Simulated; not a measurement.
**GaH₃+ (doublet): correlated methods under varied settings at scale of all distances = 1.482**

Aim: run GaH₃+ (doublet) at one geometry under a spread of methods and options, and see what each costs and gives.

Computed with an electronic-structure code, Gaussian basis. Level: the settings change from run to run.

14 further runs of the same task are left out: 1 for a known fault of the program, 12 that didn't finish, 1 set aside as unsound or not needed.

## Step 1: The geometry

The geometry derives from a PBE0/def2-TZVP stationary point (not a proven minimum). All distances are scaled together. No spin-orbit coupling is included. The filled d shell of Ga may be among the frozen orbitals whatever the setting's name suggests; the logs give the count.

4 atoms, charge 1, spin multiplicity 2.

Atoms are counted from 1 here; the program's logs count them from 0.

No contacts short enough for the rule that draws bonds.

## Step 2: CCSDT on ROHF/aug-cc-pVDZ

The input, in.yaml:

```yaml
crystal:
  periodic: [false, false, false]
  atoms:
    - {symbol: Ga, position_ang: [0.000000, 0.037544, 0.000000]}
    - {symbol: H, position_ang: [0.000000, -3.034036, 0.000000]}
    - {symbol: H, position_ang: [0.000000, 0.218503, -2.263266]}
    - {symbol: H, position_ang: [0.000000, 0.218503, 2.263266]}
basis:
  gaussian: {orbitals: aug-cc-pVDZ}
total_charge: 1
magnetization: {spin_polarized: false, initial_magnetization: 1}
correlation: {method: ccsdt, electrons: outside_noble_gas}
scf: {omitted_lower_state_checks: [cluster_reference]}
```

Launch:

```sh
$ dft run in.yaml --threads 1 --pin off --events-out ev --progress --plain --max-ram 2393MiB
```

What it wrote (excerpt; [...] marks lines left out):

```text
Functional definition: HF
  name "HF"
  cite "Fock, Z. Phys. 61, 126 (1930) doi:10.1007/BF01340294"
  parent pbe
[...]
1146 factors; integrals over basis functions are off by at most 2.7e-7 eV
[...]
mean field -52366.72646338 eV, -1924.4417020873 hartree, gradient 2.7e-6 eV, S^2 0.750000; 1 other end points of the search recorded, 0 dependent functions left out
14 core orbitals not correlated: weight in the atoms' cores, before any rotation towards them, 1.000 or more for the frozen orbitals, at most 0.000 for the correlated occupied ones
reference -52366.72646338 eV, -1924.4417020873 hartree; 3, 2 occupied and 46, 47 virtual orbitals, 1146 factors
second order -1.87052209 eV of doubles, -0.00044396 eV of singles
cycle   1  -2.37222250 eV  change   -5.0e-1 eV  update   1.1e-1
[...]
cycle  19  -3.16949170 eV  change   -9.9e-8 eV  update   2.4e-7
Total energy: -52369.89595508 eV, -1924.5581787589 hartree
Checks for a lower state left out: cluster_reference
```

It took 12 s on 1 thread of Arm Neoverse V2, shared host; peak memory 0.3 GiB.

From the report: correlation -3.1695 eV; T1 0.061; largest double amplitude 0.45.

## Step 3: CCSD on UHF/def2-SVPD

The input, in.yaml:

```yaml
crystal:
  periodic: [false, false, false]
  atoms:
    - {symbol: Ga, position_ang: [0.000000, 0.037544, 0.000000]}
    - {symbol: H, position_ang: [0.000000, -3.034036, 0.000000]}
    - {symbol: H, position_ang: [0.000000, 0.218503, -2.263266]}
    - {symbol: H, position_ang: [0.000000, 0.218503, 2.263266]}
basis:
  gaussian: {orbitals: def2-SVPD}
total_charge: 1
magnetization: {spin_polarized: true, initial_magnetization: 1}
correlation: {method: ccsd, electrons: valence}
output: {forces: true}
```

Launched as before.

What it wrote (excerpt; [...] marks lines left out):

```text
Functional definition: HF
  name "HF"
  cite "Fock, Z. Phys. 61, 126 (1930) doi:10.1007/BF01340294"
  parent pbe
[...]
598 factors; integrals over basis functions are off by at most 5.5e-4 eV
[...]
mean field -52362.27505478 eV, -1924.2781158384 hartree, gradient 3.0e-6 eV, S^2 1.713846; 8 other end points of the search recorded, 0 dependent functions left out
determinant -52362.27505478 eV, -1924.2781158384 hartree, with singles and doubles -52367.11227835 eV, -1924.4558805258 hartree
determinant -52361.75750092 eV, -1924.2590960849 hartree, with singles and doubles -52366.52950506 eV, -1924.4344640025 hartree
determinant -52360.82723122 eV, -1924.2249093039 hartree, with singles and doubles -52367.37058160 eV, -1924.4653729952 hartree
9 core orbitals not correlated: weight in the atoms' cores, before any rotation towards them, 1.000 or more for the frozen orbitals, at most 0.000 for the correlated occupied ones
reference -52362.27505478 eV, -1924.2781158384 hartree; 8, 7 occupied and 45, 46 virtual orbitals, 598 factors
second order -4.66056833 eV of doubles, -0.00000000 eV of singles
cycle   1  -4.82592514 eV  change   -1.2e-1 eV  update   2.8e-2
[...]
cycle  23  -4.96375331 eV  change    4.1e-6 eV  update   1.2e-6
WARN: the results are in doubt because among natural orbitals full CI differs from the method by -0.188 eV
[...]
WARN: the results are in doubt because the forces break the atoms' symmetry
Total energy: -52367.23880809 eV, -1924.4605304078 hartree
Atom 0 at     0.000000     0.037544     0.000000 Å, force    -0.000000     0.240728     0.026640 eV/Å
Atom 1 at     0.000000    -3.034036     0.000000 Å, force     0.000000     0.052526    -0.011380 eV/Å
Atom 2 at     0.000000     0.218503    -2.263266 Å, force     0.000000    -0.153739     1.458881 eV/Å
Atom 3 at     0.000000     0.218503     2.263266 Å, force    -0.000000    -0.139515    -1.474141 eV/Å
Dipole moment:    -0.000000    -0.010365    -0.002911 e Å
In doubt: the forces break the atoms' symmetry
In doubt: among natural orbitals full CI differs from the method by -0.188 eV
```

Run time: 15 s. Hardware: 1 thread of Arm Neoverse V2, shared host.

From the report: ⟨S²⟩ of the determinant 1.714 (pure doublet: 0.75); correlation -4.9638 eV; T1 0.045; largest double amplitude 0.15. The determinant is far from a pure spin state, so its energy mixes those of several spin states (harmless only where they are near-degenerate, as at dissociation). The program marks this result as in doubt; its last lines say why.

## Step 4: CCSD/cc-pVDZ

Changes to in.yaml since step 3:

```diff
@@ -8,6 +8,8 @@
 basis:
-  gaussian: {orbitals: def2-SVPD}
+  gaussian: {orbitals: cc-pVDZ}
 total_charge: 1
-magnetization: {spin_polarized: true, initial_magnetization: 1}
-correlation: {method: ccsd, electrons: valence}
+magnetization: {spin_polarized: false, initial_magnetization: 1}
+hamiltonian: {xc: {name: r2SCAN}}
+correlation: {method: ccsd, electrons: all}
+accuracy: high
 output: {forces: true}
```

The command is unchanged.

What it wrote (excerpt; [...] marks lines left out):

```text
Functional definition: r2SCAN
  name "r2SCAN"
  cite "Furness, Kaplan, Ning, Perdew & Sun, J. Phys. Chem. Lett. 11, 8208 (2020) doi:10.1021/acs.jpclett.0c02405"
  cite "Furness, Kaplan, Ning, Perdew & Sun, J. Phys. Chem. Lett. 11, 9248 (2020) doi:10.1021/acs.jpclett.0c03077"
  parent r2scan
[...]
829 factors; integrals over basis functions are off by at most 4.4e-9 eV
[...]
mean field -52410.72708735 eV, -1926.0586951932 hartree, gradient 2.4e-8 eV, S^2 0.750000; 0 other end points of the search recorded, 0 dependent functions left out
[...]
unrestricted determinant -52368.12940735 eV, -1924.4932593270 hartree, S^2 1.7191
reference -52365.90453537 eV, -1924.4114967899 hartree; 17, 16 occupied and 25, 26 virtual orbitals, 829 factors
second order -3.03886635 eV of doubles, -0.51327845 eV of singles
cycle   1  -3.49808112 eV  change   -4.7e-1 eV  update   1.1e-1
[...]
cycle  28  -4.30878134 eV  change    1.1e-9 eV  update  9.2e-10
WARN: these amplitudes may be one of several solutions (largest doubles amplitude 0.43, level shift 2.96 eV)
[...]
Total energy: -52370.21331671 eV, -1924.5698415836 hartree
Atom 0 at     0.000000     0.037544     0.000000 Å, force    -0.000000     0.286459    -0.000000 eV/Å
Atom 1 at     0.000000    -3.034036     0.000000 Å, force     0.000000     0.038136     0.000000 eV/Å
Atom 2 at     0.000000     0.218503    -2.263266 Å, force    -0.000000    -0.162298     1.609755 eV/Å
Atom 3 at     0.000000     0.218503     2.263266 Å, force     0.000000    -0.162298    -1.609755 eV/Å
Dipole moment:    -0.000000     0.019611     0.000000 e Å
```

Wall time 39 s (1 thread of Arm Neoverse V2, shared host); peak memory 0.33 GiB.

From the report: correlation -4.3088 eV; T1 0.016; largest double amplitude 0.43. The orbitals are Kohn-Sham ones, so correlation energy and T1 don't compare with those on Hartree-Fock orbitals. The report flags that the cluster equations may have other roots.

## Step 5: All runs side by side

Where basis and cores are those of an earlier FCI/aug-cc-pVDZ run (-52369.8871 eV), and the state is the same kind, the miss against it is given. † marks a result that the program doubts.

| level | correlated | functions | energy (eV) | from FCI (meV) | time |
| --- | --- | --- | --- | --- | --- |
| CCSDT on ROHF/aug-cc-pVDZ | outside noble gas | 63 | -52369.8960 | -8.9 | 12 s |
| CCSD on UHF/def2-SVPD † | valence | 62 | -52367.2388 |  | 15 s |
| CCSD/cc-pVDZ (on r2SCAN orbitals) † | all | 42 | -52370.2133 |  | 39 s |

## Step 6: Summary of results

| quantity | value |
| --- | --- |
| runs | 3 |
| quickest | CCSDT on ROHF/aug-cc-pVDZ, 12 s |
| slowest | CCSD/cc-pVDZ (on r2SCAN orbitals) †, 39 s |

Total energies in different bases, with other cores or another treatment of relativity can't be set against each other. CCSD/cc-pVDZ (on r2SCAN orbitals) † took 3 times as long as CCSDT on ROHF/aug-cc-pVDZ; the jobs differ in more than the method.
